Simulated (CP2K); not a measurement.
# FeB2 (P6/mmm) in CP2K: a series of runs

Runs on FeB2. Level: PBEsol. Tasks: single point.

All numbers are computed with CP2K 2026.2; they aren't measurements. Logs are shortened: lines on timing, memory, paths and dates and some standing lists are left out, and cuts for length are marked.

### 1 The structure

The structure is hexagonal, space group P6/mmm (No. 191). Conventional cell: a = 3.045 Å, b = 3.045 Å, c = 3.035 Å, α = 90.00°, β = 90.00°, γ = 120.00°. Fe (site symmetry 6/mmm) has 12 B at 2.32 Å as nearest neighbours. B (site symmetry -6m2) has 3 B at 1.76 Å as nearest neighbours.

### 2 Single point, PBEsol, collinear spin, ferromagnetic start

The input, feb2_scf.inp:

```
&GLOBAL
  PROJECT feb2_scf
  RUN_TYPE ENERGY_FORCE
  PRINT_LEVEL LOW
&END GLOBAL
&FORCE_EVAL
  METHOD QS
  STRESS_TENSOR ANALYTICAL
  &DFT
    BASIS_SET_FILE_NAME BASIS_MOLOPT_UZH
    POTENTIAL_FILE_NAME POTENTIAL_UZH
    UKS T
    MULTIPLICITY 11
    &MGRID
      CUTOFF 500
      REL_CUTOFF 60
      NGRIDS 5
    &END MGRID
    &QS
      METHOD GPW
      EPS_DEFAULT 1.0E-10
    &END QS
    &KPOINTS
      SCHEME MONKHORST-PACK 8 8 7
      GAMMA_CENTERED T
      SYMMETRY T
      SYMMETRY_BACKEND SPGLIB
    &END KPOINTS
    &SCF
      SCF_GUESS ATOMIC
      EPS_SCF 1.0E-6
      MAX_SCF 150
      ADDED_MOS 24 34
      CHOLESKY OFF
      EPS_EIGVAL 1.0E-7
      &DIAGONALIZATION ON
        ALGORITHM STANDARD
      &END DIAGONALIZATION
      &MIXING ON
        METHOD PULAY_MIXING
        ALPHA 0.4
        BETA 1.5
        NBUFFER 6
      &END MIXING
      &SMEAR ON
        METHOD FERMI_DIRAC
        ELECTRONIC_TEMPERATURE [K] 580.226
      &END SMEAR
    &END SCF
    &XC
      &XC_FUNCTIONAL
        &PBE
          PARAMETRIZATION PBESOL
        &END PBE
      &END XC_FUNCTIONAL
    &END XC
    &PRINT
      &KPOINTS ON
      &END KPOINTS
      &MULLIKEN ON
      &END MULLIKEN
      &MO ON
        ENERGIES T
        OCCUPATION_NUMBERS T
        &EACH
          QS_SCF 0
        &END EACH
        ADD_LAST NUMERIC
      &END MO
    &END PRINT
  &END DFT
  &SUBSYS
    &CELL
      A 6.0900000000 0.0000000000 0.0000000000
      B -1.5225000000 2.6370473545 0.0000000000
      C 0.0000000000 0.0000000000 3.0350000000
      PERIODIC XYZ
    &END CELL
    &COORD
      SCALED
      Fe  0.0000000000 0.0000000000 0.0000000000
      Fe  0.5000000000 0.0000000000 0.0000000000
      B   0.3333333334 0.3333333333 0.5000000000
      B   0.8333333333 0.3333333333 0.5000000000
      B   0.1666666666 0.6666666667 0.5000000000
      B   0.6666666666 0.6666666667 0.5000000000
    &END COORD
    &KIND Fe
      BASIS_SET DZVP-MOLOPT-PBE-GTH-q16
      POTENTIAL GTH-PBE-q16
      MAGNETIZATION 4.5
    &END KIND
    &KIND B
      BASIS_SET DZVP-MOLOPT-PBE-GTH-q3
      POTENTIAL GTH-PBE-q3
    &END KIND
    &PRINT
      &ATOMIC_COORDINATES ON
      &END ATOMIC_COORDINATES
      &CELL ON
      &END CELL
      &SYMMETRY ON
      &END SYMMETRY
    &END PRINT
  &END SUBSYS
  &PRINT
    &FORCES ON
    &END FORCES
    &STRESS_TENSOR ON
    &END STRESS_TENSOR
  &END PRINT
&END FORCE_EVAL
```

Potentials or basis: POTENTIAL_UZH Fe GTH-PBE-q16, B GTH-PBE-q3; DZVP-MOLOPT-PBE-GTH basis.

The run is started by

```console
$ OMP_NUM_THREADS=1 cp2k.psmp -i feb2_scf.inp -o feb2_scf.out
```

feb2_scf.out:

```text

 CP2K| version string:                                       CP2K version 2026.2
 CP2K| Input file name                                              feb2_scf.inp

 GLOBAL| Force Environment number                                              1
 GLOBAL| Basis set file name                                    BASIS_MOLOPT_UZH
 GLOBAL| Potential file name                                       POTENTIAL_UZH
 GLOBAL| MM Potential file name                                     MM_POTENTIAL
 GLOBAL| Coordinate file name                                      __STD_INPUT__
 GLOBAL| Method name                                                        CP2K
 GLOBAL| Project name                                                   feb2_scf
 GLOBAL| Run type                                                   ENERGY_FORCE
 GLOBAL| FFT library                                                       FFTW3
 GLOBAL| Diagonalization library                                       ScaLAPACK
 GLOBAL| Cholesky decomposition library                                ScaLAPACK
 GLOBAL| DGEMM library                                                      BLAS
 GLOBAL| Direct generalized diagonalization requested                          F
 GLOBAL| Matrix multiplication library                                 ScaLAPACK
 GLOBAL| Global print level                                                  LOW
 GLOBAL| Total number of message passing processes                             1
 GLOBAL| Number of threads for this process                                    1
 GLOBAL| CPU model name                                                  UNKNOWN

 CELL| Volume [angstrom^3]:                                            48.740942
 CELL| Vector a [angstrom]:       6.090     0.000     0.000   |a| =     6.090000
 CELL| Vector b [angstrom]:      -1.522     2.637     0.000   |b| =     3.045000
 CELL| Vector c [angstrom]:       0.000     0.000     3.035   |c| =     3.035000
 CELL| Angle (b,c), alpha [degree]:                                    90.000000
 CELL| Angle (a,c), beta  [degree]:                                    90.000000
 CELL| Angle (a,b), gamma [degree]:                                   120.000000
 CELL| Numerically orthorhombic:                                              NO
 CELL| Periodicity                                                           XYZ

 CELL_REF| Volume [angstrom^3]:                                        48.740942
 CELL_REF| Vector a [angstrom     6.090     0.000     0.000   |a| =     6.090000
 CELL_REF| Vector b [angstrom    -1.522     2.637     0.000   |b| =     3.045000
 CELL_REF| Vector c [angstrom     0.000     0.000     3.035   |c| =     3.035000
 CELL_REF| Angle (b,c), alpha [degree]:                                90.000000
 CELL_REF| Angle (a,c), beta  [degree]:                                90.000000
 CELL_REF| Angle (a,b), gamma [degree]:                               120.000000
 CELL_REF| Numerically orthorhombic:                                          NO
 CELL_REF| Periodicity                                                       XYZ

 GENERATE|  Preliminary Number of Bonds generated:                             0
 GENERATE|  Achieved consistency in connectivity generation.

 *******************************************************************************
 *******************************************************************************
 **            Copyright (C) by CP2K developers group (2000-2026)             **
 *******************************************************************************

 TOTAL NUMBERS AND MAXIMUM NUMBERS

  Total number of            - Atomic kinds:                                   2
                             - Atoms:                                          6
                             - Shell sets:                                     6
                             - Shells:                                        36
                             - Primitive Cartesian functions:                 32
                             - Cartesian basis functions:                    118
                             - Spherical basis functions:                    104

  Maximum angular momentum of- Orbital basis functions:                        3
                             - Local part of the GTH pseudopotential:          2
                             - Non-local part of the GTH pseudopotential:      3

 MODULE QUICKSTEP: ATOMIC COORDINATES IN ANGSTROM

   Atom Kind Element         X             Y             Z       Z(eff)     Mass
      1    1 Fe   26      0.000000      0.000000      0.000000  16.0000  55.8450
      2    1 Fe   26      3.045000      0.000000      0.000000  16.0000  55.8450
      3    2 B     5      1.522500      0.879016      1.517500   3.0000  10.8110
      4    2 B     5      4.567500      0.879016      1.517500   3.0000  10.8110
      5    2 B     5     -0.000000      1.758032      1.517500   3.0000  10.8110
      6    2 B     5      3.045000      1.758032      1.517500   3.0000  10.8110

 Crystal Symmetry Information
       International Symbol:                                              P6/mmm
[... 84 lines left out ...]
 Extrapolation method: initial_guess

 Spin 1

 Number of electrons:                                                         27
 Number of occupied orbitals:                                                 27
 Number of molecular orbitals:                                                51

 Spin 2

 Number of electrons:                                                         17
 Number of occupied orbitals:                                                 17
 Number of molecular orbitals:                                                51

 Number of orbital functions:                                                104
 Number of independent orbital functions:                                    104

 SCF WAVEFUNCTION OPTIMIZATION

  Step     Update method      Time    Convergence         Total energy    Change
  ------------------------------------------------------------------------------
     1 NoMix/Diag. 0.40E+00   11.2     1.11276569      -260.1787577862 -2.60E+02
     2 Pulay/Diag. 0.40E+00   13.1     0.15368676      -265.5261519005 -5.35E+00
     3 Pulay/Diag. 0.40E+00   13.0     0.15269539      -257.8952231715  7.63E+00
     4 Pulay/Diag. 0.40E+00   13.1     0.15335682      -255.8095370285  2.09E+00
     5 Pulay/Diag. 0.40E+00   13.1     0.04756410      -258.0851418608 -2.28E+00
     6 Pulay/Diag. 0.40E+00   13.1     0.02747288      -258.2158009796 -1.31E-01
     7 Pulay/Diag. 0.40E+00   13.1     0.01373024      -257.9552778093  2.61E-01
     8 Pulay/Diag. 0.40E+00   13.1     0.01171829      -258.0613091145 -1.06E-01
     9 Pulay/Diag. 0.40E+00   13.0     0.01298148      -258.1049946457 -4.37E-02
    10 Pulay/Diag. 0.40E+00   13.1     0.00253733      -258.1716322630 -6.66E-02
    11 Pulay/Diag. 0.40E+00   13.1     0.00110360      -258.1744772907 -2.85E-03
[... 32 lines left out ...]
    44 Pulay/Diag. 0.40E+00   13.1     0.00000591      -258.1778363547  1.81E-05
    45 Pulay/Diag. 0.40E+00   13.2     0.00000788      -258.1778608776 -2.45E-05
    46 Pulay/Diag. 0.40E+00   13.1     0.00001879      -258.1778358646  2.50E-05
    47 Pulay/Diag. 0.40E+00   13.1     0.00000529      -258.1778854726 -4.96E-05
    48 Pulay/Diag. 0.40E+00   13.1     0.00000887      -258.1778790799  6.39E-06
    49 Pulay/Diag. 0.40E+00   13.1     0.00002021      -258.1779106784 -3.16E-05
    50 Pulay/Diag. 0.40E+00   13.1     0.00002426      -258.1779419455 -3.13E-05
    51 Pulay/Diag. 0.40E+00   13.1     0.00000960      -258.1780188753 -7.69E-05
    52 Pulay/Diag. 0.40E+00   13.1     0.00000135      -258.1779858546  3.30E-05
    53 Pulay/Diag. 0.40E+00   13.1     0.00000057      -258.1779880388 -2.18E-06

  *** SCF run converged in    53 steps ***

  Electronic density on regular grids:        -43.9999999754        0.0000000246
  Core density on regular grids:               43.9999999967       -0.0000000033
  Total charge density on r-space grids:        0.0000000213
  Total charge density g-space grids:           0.0000000213

  Overlap energy of the core charge distribution:               0.00000034438700
  Self energy of the core charge distribution:               -425.47117599463161
  Core Hamiltonian energy:                                    120.38347716768919
  Hartree energy:                                              77.51657358142769
  Exchange-correlation energy:                                -30.60570684733903
  Electronic entropic energy:                                  -0.00115628971751
  Fermi energy:                                                 0.43898405612920

  Total energy:                                              -258.17798803884318
  Total energy (extrapolated to T->0):                       -258.17740989398442

 MO| ALPHA EIGENVALUES AND OCCUPATION NUMBERS FOR K POINT 1
 MO|
 MO|  Index      Eigenvalue [a.u.]        Eigenvalue [eV]             Occupation
 MO|      1              -2.830892             -77.032478               1.000000
 MO|      2              -2.830851             -77.031373               1.000000
 MO|      3              -1.590761             -43.286819               1.000000
 MO|      4              -1.590698             -43.285086               1.000000
 MO|      5              -1.584396             -43.113611               1.000000
 MO|      6              -1.584210             -43.108555               1.000000
[... 790 lines left out ...]
 MO|     50               1.543977              42.013753               0.000000
 MO|     51               1.604796              43.668714               0.000000
 MO| Sum:                                                              20.000019
 MO| E(Fermi):            0.438984 a.u.         11.945364 eV
 MO| Band gap:            0.010433 a.u.          0.283883 eV

 [... the levels of further k-points ...]

  Integrated spin density:                                          5.1321637789
  Integrated absolute spin density:                                 5.3487752144

 !-----------------------------------------------------------------------------!
                     Mulliken Population Analysis

 #  Atom  Element  Kind  Atomic population (alpha,beta) Net charge  Spin moment
       1     Fe       1         9.201662     6.825678    -0.027340     2.375984
       2     Fe       1         9.201519     6.825931    -0.027450     2.375588
       3     B        2         1.540723     1.445577     0.013700     0.095146
       4     B        2         1.540728     1.445578     0.013695     0.095150
       5     B        2         1.540728     1.445578     0.013695     0.095150
       6     B        2         1.540723     1.445577     0.013700     0.095146
 # Total charge and spin       24.566082    19.433918    -0.000000     5.132164

 !-----------------------------------------------------------------------------!

 ENERGY| Total FORCE_EVAL ( QS ) energy [hartree]           -258.177848387367646

 FORCES| Atomic forces [hartree/bohr]
 FORCES|   Atom     x               y               z               |f|
 FORCES|      1  5.55262680E-12 -7.53390511E-12  2.34512175E-14   9.35905660E-12
 FORCES|      2 -1.89936704E-11 -7.22276693E-12  9.13776367E-15   2.03206289E-11
 FORCES|      3 -1.14737469E-04 -6.63239547E-05 -8.46320207E-16   1.32527559E-04
 FORCES|      4 -1.15882318E-04 -6.64176415E-05 -4.53460422E-16   1.33566518E-04
 FORCES|      5  1.15882427E-04  6.64176235E-05  3.37646285E-16   1.33566604E-04
 FORCES|      6  1.14737374E-04  6.63239878E-05  2.47501530E-16   1.32527493E-04
 FORCES| Sum     1.06244359E-14  2.96980864E-13  3.18743484E-14
 FORCES| Total atomic force                                       2.98875370E-13

 STRESS| Analytical stress tensor [bar]
 STRESS|                        x                   y                   z
 STRESS|      x       -1.57848573958E+05  -2.47034040416E+02   1.37053199222E-09
 STRESS|      y       -2.47034040416E+02  -1.57786691025E+05   7.63964297203E-10
 STRESS|      z        1.37053199222E-09   7.63964297203E-10  -9.75715304849E+04
 STRESS| 1/3 Trace                                            -1.37735598489E+05
 STRESS| Determinant                                          -2.43015001915E+15

 STRESS| Eigenvectors and eigenvalues of the analytical stress tensor [bar]
 STRESS|                        1                   2                   3
 STRESS| Eigenvalues  -1.58066596729E+05  -1.57568668254E+05  -9.75715304849E+04
 STRESS|      x           0.749760218026     -0.661709615666      0.000000000000
 STRESS|      y           0.661709615666      0.749760218026      0.000000000000
 STRESS|      z          -0.000000000000      0.000000000000      1.000000000000
```

It took 12 min on 1 thread of Arm Neoverse V2, shared host; peak memory 0.61 GiB.

What came out:

```
Free energy            : -7025.3765 eV
Pressure               : -13.8 GPa
Largest force          : 0.007 eV/Å
Band gap on the k mesh : none (metal or under the smearing width)
Net moment             : 5.13 μB per cell
Absolute moment        : 5.35 μB per cell
Site moments           : Fe +2.38; B +0.10 μB
Mulliken charges       : Fe -0.03; B +0.01 e
```

Forces in eV/Å, atoms in the order of the input:
```
Fe   0.000  0.000  0.000
Fe   0.000  0.000  0.000
B   -0.006 -0.003  0.000
B   -0.006 -0.003  0.000
B    0.006  0.003  0.000
B    0.006  0.003  0.000
```

Caveat: Mulliken charges move with the basis; the potentials were made for another functional, which shifts forces and pressure; the basis of atomic orbitals isn't converged, which shifts pressures, moduli and gaps.

### 3 Single point, PBEsol

feb2_scf.inp, as its differences from that of step 2:

```diff
@@ -11,4 +11,2 @@
     POTENTIAL_FILE_NAME POTENTIAL_UZH
-    UKS T
-    MULTIPLICITY 11
     &MGRID
@@ -31,4 +29,4 @@
       EPS_SCF 1.0E-6
-      MAX_SCF 150
-      ADDED_MOS 24 34
+      MAX_SCF 100
+      ADDED_MOS 24
       CHOLESKY OFF
@@ -39,6 +37,6 @@
       &MIXING ON
-        METHOD PULAY_MIXING
+        METHOD BROYDEN_MIXING
         ALPHA 0.4
         BETA 1.5
-        NBUFFER 6
+        NBUFFER 8
       &END MIXING
@@ -51,5 +49,6 @@
       &XC_FUNCTIONAL
-        &PBE
-          PARAMETRIZATION PBESOL
-        &END PBE
+        &GGA_X_PBE_SOL
+        &END GGA_X_PBE_SOL
+        &GGA_C_PBE_SOL
+        &END GGA_C_PBE_SOL
       &END XC_FUNCTIONAL
@@ -90,3 +89,2 @@
       POTENTIAL GTH-PBE-q16
-      MAGNETIZATION 4.5
     &END KIND
```

Potentials or basis: POTENTIAL_UZH Fe GTH-PBE-q16, B GTH-PBE-q3; DZVP-MOLOPT-PBE-GTH basis.

The run is started by

```console
$ OMP_NUM_THREADS=1 cp2k.psmp -i feb2_scf.inp -o feb2_scf.out
```

Run time: 2.2 min. Hardware: 1 thread of Arm Neoverse V2, shared host; peak memory 0.45 GiB.

The run converged. Its results:

- Free energy: -7024.9104 eV
- Pressure: -27.9 GPa
- Largest force: 0.020 eV/Å
- Band gap on the k mesh: none (metal or under the smearing width)
- Mulliken charges: Fe -0.05; B +0.03 e

Forces in eV/Å, atoms in the order of the input:
```
Fe   0.000  0.000  0.000
Fe   0.000  0.000  0.000
B   -0.017 -0.010  0.000
B   -0.018 -0.010  0.000
B    0.018  0.010  0.000
B    0.017  0.010  0.000
```

Stress tensor (GPa, compression positive):
```
-27.01  -0.05   0.00
 -0.05 -26.96   0.00
  0.00   0.00 -29.60
```

Levels at points of the mesh, in eV from the Fermi level:
| k point | band 19 | band 20 | band 21 | band 22 | band 23 | band 24 | band 25 | band 26 |
| --- | --- | --- | --- | --- | --- | --- | --- | --- |
| (0.00, 0.00, 0.00) | -1.02 | -0.78 | -0.78 | -0.35 | 0.11 | 1.85 | 1.85 | 3.89 |
| (0.00, 0.50, 0.00) | -1.02 | -1.02 | -0.35 | -0.35 | 0.11 | 0.11 | 3.89 | 3.89 |
| (0.50, 0.00, 0.00) | -0.90 | -0.90 | 0.08 | 0.09 | 0.13 | 0.13 | 1.33 | 1.33 |
| (0.50, 0.50, 0.00) | -1.39 | -1.39 | -0.62 | -0.62 | -0.09 | -0.08 | 3.86 | 3.86 |

Caveat: Mulliken charges move with the basis; the potentials were made for another functional, which shifts forces and pressure; the basis of atomic orbitals isn't converged, which shifts pressures, moduli and gaps. Spin polarisation is off, so any magnetic state and its effect on volume and gap are missing.
